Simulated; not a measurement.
# WO+ (doublet): PBE, BLYP, r2SCAN, B97M-V, PBE0, B3LYP, wB97M-V, B2PLYP over vertical gaps between states, def2-QZVPP

Aim: run WO+ (doublet) with these functionals over vertical gaps between states, and hold them against the top wave-function level at the same points.

Computed with an electronic-structure code, Gaussian basis. Level: def2-QZVPP, all electrons in the functionals, frozen cores in the correlation of double hybrids and RPA.

The runs, in order: PBE, BLYP, r2SCAN, B97M-V, PBE0, B3LYP, wB97M-V, B2PLYP, at charge 1, doublet; charge 1, quartet.

### Step 1. The geometry

The geometry is a PBE0/def2-TZVP stationary point (not a proven minimum). No spin-orbit coupling is included. Elements past krypton take def2 core potentials.

2 atoms, charge 1, spin multiplicity 2.

Atoms are counted from 1 here; the program's logs count them from 0.

Bond lengths: W1–O2 1.631 Å.

No dispersion term is added; B97M-V, wB97M-V hold VV10 nonlocal correlation. B3LYP takes the VWN-RPA correlation.

The geometry shown and the zero of energy belong to the point charge 1, doublet. The yardstick, UCCSD(T), and other wave-function levels (R restricted, U unrestricted, valence and pair active spaces) come from earlier runs.

### Step 2. PBE, charge 1, doublet

The input, in.yaml:

```yaml
crystal:
  periodic: [false, false, false]
  atoms:
    - {symbol: W, position_ang: [0.000000, 0.000000, 0.000000]}
    - {symbol: O, position_ang: [0.000000, 0.000000, 1.631200]}
basis:
  gaussian: {orbitals: "def2-QZVPP.json"}
total_charge: 1
magnetization: {spin_polarized: true, initial_magnetization: 1}
hamiltonian: {xc: {name: PBE}}
output: {orbitals: {seedname: orbitals}}
```

Launch:

```sh
dft run in.yaml --threads 2 --pin off --events-out ev --progress --plain --max-ram 24576MiB --backend cuda --devices 0, --max-vram 18GiB
```

Standard output:

```text
Functional definition: PBE
  name "PBE"
  cite "Perdew, Burke & Ernzerhof, Phys. Rev. Lett. 77, 3865 (1996) doi:10.1103/PhysRevLett.77.3865"
  parent pbe
  parameter kappa = 0.804
  parameter beta = 0.06672455060314922
  exchange = pbe_x(kappa = kappa, mu = beta*pi^2/3)
  correlation = pbe_c(beta = beta)
597 factors; their error is unknown
mean field evaluation 1: about -3832.0403 eV, gradient 9.4e1 eV
mean field evaluation 2: about -3496.3410 eV, gradient 2.2e2 eV
mean field evaluation 4: about -3853.2819 eV, gradient 4.8e1 eV
mean field evaluation 8: about -3862.4637 eV, gradient 2.0e0 eV
mean field evaluation 16: about -3862.7626 eV, gradient 8.9e-2 eV
mean field evaluation 32: about -3861.8065 eV, gradient 1.0e-4 eV
mean field evaluation 64: about -3861.1547 eV, gradient 7.7e0 eV
mean field -3862.76278596 eV, -141.9539141092 hartree, gradient 1.1e-5 eV, S^2 1.747456; 9 other end points of the search recorded, 0 dependent functions left out
reference -3862.76281749 eV, -141.9539152682 hartree; 11, 10 occupied and 127, 128 virtual orbitals, 597 factors
Total energy: -3862.76281749 eV, -141.9539152682 hartree
```

Run time: 7.5 s. Hardware: 1 × H100 (card shared with other runs) with 2 threads of AMD EPYC 7R13, shared host; peak host memory 0.8 GiB.

From the report: ⟨S²⟩ of the determinant 1.747 (pure doublet: 0.75). The determinant is far from a pure spin state, so its energy mixes those of several spin states (harmless only where they are near-degenerate, as at dissociation).

### Step 3. PBE, charge 1, quartet

in.yaml: that of step 2 with these lines changed.

```diff
@@ -8,3 +8,3 @@
 total_charge: 1
-magnetization: {spin_polarized: true, initial_magnetization: 1}
+magnetization: {spin_polarized: true, initial_magnetization: 3}
 hamiltonian: {xc: {name: PBE}}
```

Launched as before.

Standard output:

```text
Functional definition: PBE
  name "PBE"
  cite "Perdew, Burke & Ernzerhof, Phys. Rev. Lett. 77, 3865 (1996) doi:10.1103/PhysRevLett.77.3865"
  parent pbe
  parameter kappa = 0.804
  parameter beta = 0.06672455060314922
  exchange = pbe_x(kappa = kappa, mu = beta*pi^2/3)
  correlation = pbe_c(beta = beta)
597 factors; their error is unknown
mean field evaluation 1: about -3829.5065 eV, gradient 9.7e1 eV
mean field evaluation 2: about -3528.2121 eV, gradient 2.0e2 eV
mean field evaluation 4: about -3860.2866 eV, gradient 2.9e1 eV
mean field evaluation 8: about -3863.4290 eV, gradient 3.0e-1 eV
mean field evaluation 16: about -3863.4268 eV, gradient 4.0e-5 eV
mean field evaluation 32: about -3863.4268 eV, gradient 3.3e-5 eV
mean field -3863.42675213 eV, -141.9783144160 hartree, gradient 3.3e-5 eV, S^2 3.776848; 2 other end points of the search recorded, 0 dependent functions left out
reference -3863.42678793 eV, -141.9783157316 hartree; 12, 9 occupied and 126, 129 virtual orbitals, 597 factors
Total energy: -3863.42678793 eV, -141.9783157316 hartree
```

Run time: 8.5 s. Hardware: 1 × H100 (card shared with other runs) with 2 threads of AMD EPYC 7R13, shared host; peak host memory 0.78 GiB.

From the report: ⟨S²⟩ of the determinant 3.777 (pure quartet: 3.75).

From charge 1, doublet: -64.1 kJ/mol.

### Step 4. BLYP, charge 1, doublet

in.yaml: that of step 3 with these lines changed.

```diff
@@ -8,4 +8,3 @@
 total_charge: 1
-magnetization: {spin_polarized: true, initial_magnetization: 3}
-hamiltonian: {xc: {name: PBE}}
-output: {orbitals: {seedname: orbitals}}
+magnetization: {spin_polarized: true, initial_magnetization: 1}
+hamiltonian: {xc: {name: BLYP}}
```

Launched as before.

Standard output (excerpt; [...] marks lines left out):

```text
Functional definition: BLYP
  name "BLYP"
  cite "Becke, Phys. Rev. A 38, 3098 (1988) doi:10.1103/PhysRevA.38.3098"
  cite "Lee, Yang & Parr, Phys. Rev. B 37, 785 (1988) doi:10.1103/PhysRevB.37.785"
[...]
597 factors; their error is unknown
[...]
mean field -3863.50049044 eV, -141.9810242488 hartree, gradient 3.1e-5 eV, S^2 1.737931; 13 other end points of the search recorded, 0 dependent functions left out
reference -3863.50072362 eV, -141.9810328182 hartree; 11, 10 occupied and 127, 128 virtual orbitals, 597 factors
Total energy: -3863.50072362 eV, -141.9810328182 hartree
```

Run time: 11 s. Hardware: 1 × H100 (card shared with other runs) with 2 threads of AMD EPYC 7R13, shared host; peak host memory 0.8 GiB.

From the report: ⟨S²⟩ of the determinant 1.738 (pure doublet: 0.75). The determinant is far from a pure spin state, so its energy mixes those of several spin states (harmless only where they are near-degenerate, as at dissociation).

### Step 5. BLYP, charge 1, quartet

in.yaml: that of step 4 with these lines changed.

```diff
@@ -8,3 +8,3 @@
 total_charge: 1
-magnetization: {spin_polarized: true, initial_magnetization: 1}
+magnetization: {spin_polarized: true, initial_magnetization: 3}
 hamiltonian: {xc: {name: BLYP}}
```

Launched as before.

Standard output:

```text
Functional definition: BLYP
  name "BLYP"
  cite "Becke, Phys. Rev. A 38, 3098 (1988) doi:10.1103/PhysRevA.38.3098"
  cite "Lee, Yang & Parr, Phys. Rev. B 37, 785 (1988) doi:10.1103/PhysRevB.37.785"
  parameter beta = 0.0042
  parameter a = 0.04918
  parameter b = 0.132
  parameter c = 0.2533
  parameter d = 0.349
  exchange = b88_x(beta = beta)
  correlation = lyp_c(a = a, b = b, c = c, d = d)
597 factors; their error is unknown
mean field evaluation 1: about -3828.5717 eV, gradient 1.0e2 eV
mean field evaluation 2: about -3518.7278 eV, gradient 2.0e2 eV
mean field evaluation 4: about -3860.8169 eV, gradient 2.9e1 eV
mean field evaluation 8: about -3863.9963 eV, gradient 3.5e-1 eV
mean field evaluation 16: about -3863.9943 eV, gradient 4.1e-5 eV
mean field evaluation 32: about -3862.9193 eV, gradient 3.0e0 eV
mean field -3863.99426599 eV, -141.9991701658 hartree, gradient 3.3e-5 eV, S^2 3.766724; 2 other end points of the search recorded, 0 dependent functions left out
reference -3863.99450417 eV, -141.9991789186 hartree; 12, 9 occupied and 126, 129 virtual orbitals, 597 factors
Total energy: -3863.99450417 eV, -141.9991789186 hartree
```

It took 5.5 s on 1 × H100 (card shared with other runs) with 2 threads of AMD EPYC 7R13, shared host; peak host memory 0.78 GiB.

From the report: ⟨S²⟩ of the determinant 3.767 (pure quartet: 3.75).

From charge 1, doublet: -47.6 kJ/mol.

### Step 6. r2SCAN, charge 1, doublet

in.yaml: that of step 5 with these lines changed.

```diff
@@ -8,3 +8,3 @@
 total_charge: 1
-magnetization: {spin_polarized: true, initial_magnetization: 3}
-hamiltonian: {xc: {name: BLYP}}
+magnetization: {spin_polarized: true, initial_magnetization: 1}
+hamiltonian: {xc: {name: r2SCAN}}
```

Launched as before.

Standard output:

```text
Functional definition: r2SCAN
  name "r2SCAN"
  cite "Furness, Kaplan, Ning, Perdew & Sun, J. Phys. Chem. Lett. 11, 8208 (2020) doi:10.1021/acs.jpclett.0c02405"
  cite "Furness, Kaplan, Ning, Perdew & Sun, J. Phys. Chem. Lett. 11, 9248 (2020) doi:10.1021/acs.jpclett.0c03077"
  parent r2scan
  parameter k0 = 0.174
  parameter k1 = 0.065
  parameter a1 = 4.9479
  exchange = r2scan_x(k0 = k0, k1 = k1, a1 = a1)
  correlation = r2scan_c
597 factors; their error is unknown
mean field evaluation 1: about -3835.9662 eV, gradient 8.8e1 eV
mean field evaluation 2: about -3543.3301 eV, gradient 2.1e2 eV
mean field evaluation 4: about -3854.2976 eV, gradient 4.7e1 eV
mean field evaluation 8: about -3863.4302 eV, gradient 6.6e-1 eV
mean field evaluation 16: about -3863.7670 eV, gradient 7.3e-2 eV
mean field -3863.76568453 eV, -141.9907699520 hartree, gradient 5.2e-5 eV, S^2 1.755957; 1 other end points of the search recorded, 0 dependent functions left out
reference -3863.76569529 eV, -141.9907703474 hartree; 11, 10 occupied and 127, 128 virtual orbitals, 597 factors
Total energy: -3863.76569529 eV, -141.9907703474 hartree
```

Wall time 5.5 s (1 × H100 (card shared with other runs) with 2 threads of AMD EPYC 7R13, shared host); peak host memory 0.81 GiB.

From the report: ⟨S²⟩ of the determinant 1.756 (pure doublet: 0.75). The determinant is far from a pure spin state, so its energy mixes those of several spin states (harmless only where they are near-degenerate, as at dissociation).

### Step 7. r2SCAN, charge 1, quartet

in.yaml: that of step 6 with these lines changed.

```diff
@@ -8,3 +8,3 @@
 total_charge: 1
-magnetization: {spin_polarized: true, initial_magnetization: 1}
+magnetization: {spin_polarized: true, initial_magnetization: 3}
 hamiltonian: {xc: {name: r2SCAN}}
```

Same command.

Standard output:

```text
Functional definition: r2SCAN
  name "r2SCAN"
  cite "Furness, Kaplan, Ning, Perdew & Sun, J. Phys. Chem. Lett. 11, 8208 (2020) doi:10.1021/acs.jpclett.0c02405"
  cite "Furness, Kaplan, Ning, Perdew & Sun, J. Phys. Chem. Lett. 11, 9248 (2020) doi:10.1021/acs.jpclett.0c03077"
  parent r2scan
  parameter k0 = 0.174
  parameter k1 = 0.065
  parameter a1 = 4.9479
  exchange = r2scan_x(k0 = k0, k1 = k1, a1 = a1)
  correlation = r2scan_c
597 factors; their error is unknown
mean field evaluation 1: about -3834.0194 eV, gradient 9.1e1 eV
mean field evaluation 2: about -3569.2930 eV, gradient 2.0e2 eV
mean field evaluation 4: about -3862.0661 eV, gradient 2.5e1 eV
mean field evaluation 8: about -3864.4254 eV, gradient 9.5e-2 eV
mean field evaluation 16: about -3864.4242 eV, gradient 3.6e-4 eV
mean field evaluation 32: about -3863.3483 eV, gradient 3.3e0 eV
mean field -3864.42419191 eV, -142.0149696519 hartree, gradient 2.5e-5 eV, S^2 3.795112; 2 other end points of the search recorded, 0 dependent functions left out
reference -3864.42420297 eV, -142.0149700584 hartree; 12, 9 occupied and 126, 129 virtual orbitals, 597 factors
Total energy: -3864.42420297 eV, -142.0149700584 hartree
```

Wall time 7.5 s (1 × H100 (card shared with other runs) with 2 threads of AMD EPYC 7R13, shared host); peak host memory 0.81 GiB.

From the report: ⟨S²⟩ of the determinant 3.795 (pure quartet: 3.75).

From charge 1, doublet: -63.5 kJ/mol.

### Step 8. B97M-V, charge 1, doublet

in.yaml: that of step 7 with these lines changed.

```diff
@@ -8,3 +8,3 @@
 total_charge: 1
-magnetization: {spin_polarized: true, initial_magnetization: 3}
-hamiltonian: {xc: {name: r2SCAN}}
+magnetization: {spin_polarized: true, initial_magnetization: 1}
+hamiltonian: {xc: {name: B97M-V}}
```

The command is unchanged.

Standard output (excerpt; [...] marks lines left out):

```text
Functional definition: B97M-V
  name "B97M-V"
  cite "Mardirossian & Head-Gordon, J. Chem. Phys. 142, 074111 (2015) doi:10.1063/1.4907719"
  cite "Becke, J. Chem. Phys. 107, 8554 (1997) doi:10.1063/1.475007"
  cite "Vydrov & Van Voorhis, J. Chem. Phys. 133, 244103 (2010) doi:10.1063/1.3521275"
  # Of w^i u^j: cxij and so on, Table III.
[...]
  gx(w, u) = cx00 + cx01*u + cx02*u^2 + (cx10 + cx11*u)*w
  gss(w, u) = css00 + css02*u^2 + css10*w + (css32*w^3 + css42*w^4)*u^2
  gos(w, u) = cos00 + cos01*u + cos03*u^3 + cos10*w + cos32*w^3*u^2
[...]
      + integral(e_c_pw_mod_opposite_spin*gos(b97_w_opposite, b97_u_opposite)) + vv10(b, c)
597 factors; their error is unknown
[...]
mean field -3862.70759744 eV, -141.9518859686 hartree, gradient 4.0e-5 eV, S^2 1.751670; 3 other end points of the search recorded, 0 dependent functions left out
reference -3862.70764502 eV, -141.9518877171 hartree; 11, 10 occupied and 127, 128 virtual orbitals, 597 factors
Total energy: -3862.70764502 eV, -141.9518877171 hartree
```

Run time: 7 s. Hardware: 1 × H100 (card shared with other runs) with 2 threads of AMD EPYC 7R13, shared host; peak host memory 0.87 GiB.

From the report: ⟨S²⟩ of the determinant 1.752 (pure doublet: 0.75). The determinant is far from a pure spin state, so its energy mixes those of several spin states (harmless only where they are near-degenerate, as at dissociation).

### Step 9. B97M-V, charge 1, quartet

in.yaml: that of step 8 with these lines changed.

```diff
@@ -8,3 +8,3 @@
 total_charge: 1
-magnetization: {spin_polarized: true, initial_magnetization: 1}
+magnetization: {spin_polarized: true, initial_magnetization: 3}
 hamiltonian: {xc: {name: B97M-V}}
```

Same command.

Standard output (excerpt; [...] marks lines left out):

```text
Functional definition: B97M-V
  name "B97M-V"
  cite "Mardirossian & Head-Gordon, J. Chem. Phys. 142, 074111 (2015) doi:10.1063/1.4907719"
  cite "Becke, J. Chem. Phys. 107, 8554 (1997) doi:10.1063/1.475007"
  cite "Vydrov & Van Voorhis, J. Chem. Phys. 133, 244103 (2010) doi:10.1063/1.3521275"
  # Of w^i u^j: cxij and so on, Table III.
[...]
  gx(w, u) = cx00 + cx01*u + cx02*u^2 + (cx10 + cx11*u)*w
  gss(w, u) = css00 + css02*u^2 + css10*w + (css32*w^3 + css42*w^4)*u^2
  gos(w, u) = cos00 + cos01*u + cos03*u^3 + cos10*w + cos32*w^3*u^2
[...]
      + integral(e_c_pw_mod_opposite_spin*gos(b97_w_opposite, b97_u_opposite)) + vv10(b, c)
597 factors; their error is unknown
[...]
mean field -3863.49640978 eV, -141.9808742877 hartree, gradient 7.7e-5 eV, S^2 3.798695; 2 other end points of the search recorded, 0 dependent functions left out
reference -3863.49646229 eV, -141.9808762172 hartree; 12, 9 occupied and 126, 129 virtual orbitals, 597 factors
Total energy: -3863.49646229 eV, -141.9808762172 hartree
```

Run time: 8.5 s. Hardware: 1 × H100 (card shared with other runs) with 2 threads of AMD EPYC 7R13, shared host; peak host memory 0.87 GiB.

From the report: ⟨S²⟩ of the determinant 3.799 (pure quartet: 3.75).

From charge 1, doublet: -76.1 kJ/mol.

### Step 10. PBE0, charge 1, doublet

in.yaml: that of step 9 with these lines changed.

```diff
@@ -8,3 +8,4 @@
 total_charge: 1
-magnetization: {spin_polarized: true, initial_magnetization: 3}
-hamiltonian: {xc: {name: B97M-V}}
+magnetization: {spin_polarized: true, initial_magnetization: 1}
+hamiltonian: {xc: {name: PBE0}}
+output: {orbitals: {seedname: orbitals}}
```

Same command.

Standard output:

```text
Functional definition: PBE0
  name "PBE0"
  cite "Adamo & Barone, J. Chem. Phys. 110, 6158 (1999) doi:10.1063/1.478522"
  cite "Perdew, Burke & Ernzerhof, Phys. Rev. Lett. 77, 3865 (1996) doi:10.1103/PhysRevLett.77.3865"
  parent pbe
  parameter a = 0.25
  parameter kappa = 0.804
  parameter beta = 0.06672455060314922
  exchange = (1 - a)*pbe_x(kappa = kappa, mu = beta*pi^2/3) + a*exact_x
  correlation = pbe_c(beta = beta)
652 factors; their error is unknown
mean field evaluation 1: about -3835.0361 eV, gradient 8.5e1 eV
mean field evaluation 2: about -3560.9575 eV, gradient 2.2e2 eV
mean field evaluation 4: about -3859.4868 eV, gradient 1.2e1 eV
mean field evaluation 8: about -3860.0428 eV, gradient 6.9e-2 eV
mean field evaluation 16: about -3860.0584 eV, gradient 5.7e-3 eV
mean field evaluation 32: about -3835.0361 eV, gradient 8.5e1 eV
mean field -3861.05073447 eV, -141.8909973776 hartree, gradient 2.7e-5 eV, S^2 1.758112; 7 other end points of the search recorded, 0 dependent functions left out
reference -3861.05075742 eV, -141.8909982211 hartree; 11, 10 occupied and 127, 128 virtual orbitals, 652 factors
Total energy: -3861.05075742 eV, -141.8909982211 hartree
```

It took 8.5 s on 1 × H100 (card shared with other runs) with 2 threads of AMD EPYC 7R13, shared host; peak host memory 0.81 GiB.

From the report: ⟨S²⟩ of the determinant 1.758 (pure doublet: 0.75). The determinant is far from a pure spin state, so its energy mixes those of several spin states (harmless only where they are near-degenerate, as at dissociation).

### Step 11. PBE0, charge 1, quartet

in.yaml: that of step 10 with these lines changed.

```diff
@@ -8,3 +8,3 @@
 total_charge: 1
-magnetization: {spin_polarized: true, initial_magnetization: 1}
+magnetization: {spin_polarized: true, initial_magnetization: 3}
 hamiltonian: {xc: {name: PBE0}}
```

The command is unchanged.

Standard output:

```text
Functional definition: PBE0
  name "PBE0"
  cite "Adamo & Barone, J. Chem. Phys. 110, 6158 (1999) doi:10.1063/1.478522"
  cite "Perdew, Burke & Ernzerhof, Phys. Rev. Lett. 77, 3865 (1996) doi:10.1103/PhysRevLett.77.3865"
  parent pbe
  parameter a = 0.25
  parameter kappa = 0.804
  parameter beta = 0.06672455060314922
  exchange = (1 - a)*pbe_x(kappa = kappa, mu = beta*pi^2/3) + a*exact_x
  correlation = pbe_c(beta = beta)
652 factors; their error is unknown
mean field evaluation 1: about -3837.0604 eV, gradient 8.5e1 eV
mean field evaluation 2: about -3599.0137 eV, gradient 2.0e2 eV
mean field evaluation 4: about -3861.4252 eV, gradient 9.1e0 eV
mean field evaluation 8: about -3861.7748 eV, gradient 1.5e-1 eV
mean field evaluation 16: about -3861.7922 eV, gradient 1.5e-5 eV
mean field -3861.79217389 eV, -141.9182447736 hartree, gradient 1.4e-5 eV, S^2 3.790541; 0 other end points of the search recorded, 0 dependent functions left out
reference -3861.79219993 eV, -141.9182457306 hartree; 12, 9 occupied and 126, 129 virtual orbitals, 652 factors
Total energy: -3861.79219993 eV, -141.9182457306 hartree
```

It took 7.5 s on 1 × H100 (card shared with other runs) with 2 threads of AMD EPYC 7R13, shared host; peak host memory 0.79 GiB.

From the report: ⟨S²⟩ of the determinant 3.791 (pure quartet: 3.75).

From charge 1, doublet: -71.5 kJ/mol.

### Step 12. B3LYP, charge 1, doublet

in.yaml: that of step 11 with these lines changed.

```diff
@@ -8,4 +8,3 @@
 total_charge: 1
-magnetization: {spin_polarized: true, initial_magnetization: 3}
-hamiltonian: {xc: {name: PBE0}}
-output: {orbitals: {seedname: orbitals}}
+magnetization: {spin_polarized: true, initial_magnetization: 1}
+hamiltonian: {xc: {name: B3LYP}}
```

Same command.

Standard output (excerpt; [...] marks lines left out):

```text
Functional definition: B3LYP
  name "B3LYP"
  cite "Stephens, Devlin, Chabalowski & Frisch, J. Phys. Chem. 98, 11623 (1994) doi:10.1021/j100096a001"
  cite "Becke, Phys. Rev. A 38, 3098 (1988) doi:10.1103/PhysRevA.38.3098"
  cite "Lee, Yang & Parr, Phys. Rev. B 37, 785 (1988) doi:10.1103/PhysRevB.37.785"
  cite "Vosko, Wilk & Nusair, Can. J. Phys. 58, 1200 (1980) doi:10.1139/p80-159"
[...]
634 factors; their error is unknown
[...]
mean field -3864.13625970 eV, -142.0043883383 hartree, gradient 8.0e-6 eV, S^2 1.749484; 4 other end points of the search recorded, 0 dependent functions left out
reference -3864.13643281 eV, -142.0043947002 hartree; 11, 10 occupied and 127, 128 virtual orbitals, 634 factors
Total energy: -3864.13643281 eV, -142.0043947002 hartree
```

Wall time 7.5 s (1 × H100 (card shared with other runs) with 2 threads of AMD EPYC 7R13, shared host); peak host memory 0.8 GiB.

From the report: ⟨S²⟩ of the determinant 1.749 (pure doublet: 0.75). The determinant is far from a pure spin state, so its energy mixes those of several spin states (harmless only where they are near-degenerate, as at dissociation).

### Step 13. B3LYP, charge 1, quartet

in.yaml: that of step 12 with these lines changed.

```diff
@@ -8,3 +8,3 @@
 total_charge: 1
-magnetization: {spin_polarized: true, initial_magnetization: 1}
+magnetization: {spin_polarized: true, initial_magnetization: 3}
 hamiltonian: {xc: {name: B3LYP}}
```

Launched as before.

Standard output (excerpt; [...] marks lines left out):

```text
Functional definition: B3LYP
  name "B3LYP"
  cite "Stephens, Devlin, Chabalowski & Frisch, J. Phys. Chem. 98, 11623 (1994) doi:10.1021/j100096a001"
  cite "Becke, Phys. Rev. A 38, 3098 (1988) doi:10.1103/PhysRevA.38.3098"
  cite "Lee, Yang & Parr, Phys. Rev. B 37, 785 (1988) doi:10.1103/PhysRevB.37.785"
  cite "Vosko, Wilk & Nusair, Can. J. Phys. 58, 1200 (1980) doi:10.1139/p80-159"
[...]
634 factors; their error is unknown
[...]
mean field -3864.70834065 eV, -142.0254119256 hartree, gradient 4.9e-5 eV, S^2 3.773411; 0 other end points of the search recorded, 0 dependent functions left out
reference -3864.70851627 eV, -142.0254183796 hartree; 12, 9 occupied and 126, 129 virtual orbitals, 634 factors
Total energy: -3864.70851627 eV, -142.0254183796 hartree
```

Run time: 7.5 s. Hardware: 1 × H100 (card shared with other runs) with 2 threads of AMD EPYC 7R13, shared host; peak host memory 0.79 GiB.

From the report: ⟨S²⟩ of the determinant 3.773 (pure quartet: 3.75).

From charge 1, doublet: -55.2 kJ/mol.

[end of part 1 of 2]
